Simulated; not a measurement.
**K2HfSe3: what a guessed cell relaxes into**

Aim: relax a trial structure of K2HfSe3 and see where it ends.

Program: an electronic-structure code. Level of theory: DFT PBE, scalar-relativistic, plane waves, PAW. These are calculated values, not measurements.

### Step 1. The starting structure

The structure is hexagonal, space group P6/mmm (No. 191). Conventional cell: a = 7.141 Å, b = 7.141 Å, c = 3.908 Å, α = 90.00°, β = 90.00°, γ = 120.00°. K (site symmetry -6m2) has 6 Se at 2.84 Å as nearest neighbours. Hf (site symmetry 6/mmm) has 2 Hf at 3.91 Å and 12 Se at 4.07 Å and 6 K at 4.12 Å as nearest neighbours. 

As a file:

```xyz
6
Lattice="7.1410 0.0000 0.0000 -3.5705 6.1843 0.0000 0.0000 0.0000 3.9083" Properties=species:S:1:pos:R:3 pbc="T T T"
K     3.5705    2.0614    0.0000
K     0.0000    4.1229    0.0000
Hf    0.0000    0.0000    0.0000
Se   -1.7852    3.0921    1.9541
Se    3.5705    0.0000    1.9541
Se    1.7852    3.0921    1.9541
```

A structure generator made this guess: species swapped into a database cell of NdB2Ru3 (P6/mmm, No. 191), with Hf on the Nd sites, K on the B sites and Se on the Ru sites. Lengths come from tabulated atomic sizes and are only a guess.

### Step 2. Probe: one point on a coarse mesh

input.yaml reads:

```yaml
crystal:
  lattice:
    - [7.14098899, 0.0, 0.0]
    - [-3.57049449, 6.18427787, 0.0]
    - [0.0, 0.0, 3.90827334]
  atoms:
    - { symbol: K, position: [0.66666667, 0.33333333, 0.0] }
    - { symbol: K, position: [0.33333333, 0.66666667, 0.0] }
    - { symbol: Hf, position: [0.0, 0.0, 0.0] }
    - { symbol: Se, position: [0.0, 0.5, 0.5] }
    - { symbol: Se, position: [0.5, 0.0, 0.5] }
    - { symbol: Se, position: [0.5, 0.5, 0.5] }
basis:
  ecutwfc: 420
kpoints:
  mp_grid: { grid: [3, 3, 4] }
hamiltonian:
  xc: pbe
scf:
  occupations: { method: gaussian, width: 0.1 }
  lower_state_search: "off"
output:
  forces: true
  stress: true
  eigenvalues: true
```

On the command line:

```console
$ dft run input.yaml --threads 1 --pin off --max-ram 2560MiB --backend cpu --events-out ev --progress --plain --runs-dir out
```

Standard output, cut to the lines that bear on the results:

```text
Warning: RAYON_NUM_THREADS=1 ignored (pool sized by the plan → 1); use --threads N
[...]
Pseudopotentials: kind: paw
Pseudopotential: K, paw, valence charge 9, recommended cutoff 420 eV (normal), K.paw
Pseudopotential: Hf, paw, valence charge 26, recommended cutoff 420 eV (normal), Hf.paw
Pseudopotential: Se, paw, valence charge 16, recommended cutoff 420 eV (normal), Se.paw
Functional definition: PBE
[...]
Crystal: 6 atoms, lattice volume = 172.597 Å³
Basis set: ecut = 420 eV, 3391 PW (Γ), exchange–correlation on 96×96×54 points (8 copies of the dense FFT grid, shifted against one another)
Bands: 56, of which v1, the nominal top of the filled ones, is band 46 counted from 1 (45 counted from 0)
Symmetry: 24 space group operations
[...]
SCF converged after 10 iterations
Free energy (F): -35199.805416 eV
[...]
E sigma→0 (E₀):  -35199.790413 eV
Entropy (-TS):   -0.030005 eV (-5.001 meV/atom)
Fermi energy:    7.157476 eV
[...]
--- Forces (eV/Å), atoms counted from 1 ---
  atom   1  K     -0.00000000     0.00000000     0.00000000
  atom   2  K      0.00000000    -0.00000000     0.00000000
  atom   3  Hf    -0.00000000    -0.00000000     0.00000000
  atom   4  Se    -0.00000000     0.00000000     0.00000000
  atom   5  Se     0.00000000    -0.00000000     0.00000000
  atom   6  Se     0.00000000     0.00000000     0.00000000
[...]
--- Stress (GPa, compression-positive) ---
        1.068212       0.000000       0.000000
       -0.000000       1.068212       0.000000
        0.000000       0.000000      11.671970
  P = ⅓ Tr σ = 4.6028 GPa (46.028 kbar)
--- Band table (eV; the first three rows and the last of 9) ---
[...]
```

Run time: 6.7 s. Hardware: 1 thread of Arm Neoverse V1, shared host; peak memory 0.44 GiB.

Read-out: pressure 4.6 GPa, largest force 0.00 eV/Å, gap on this mesh none (metal). A cheap, loose relaxation comes first.

[end of part 1 of 4]
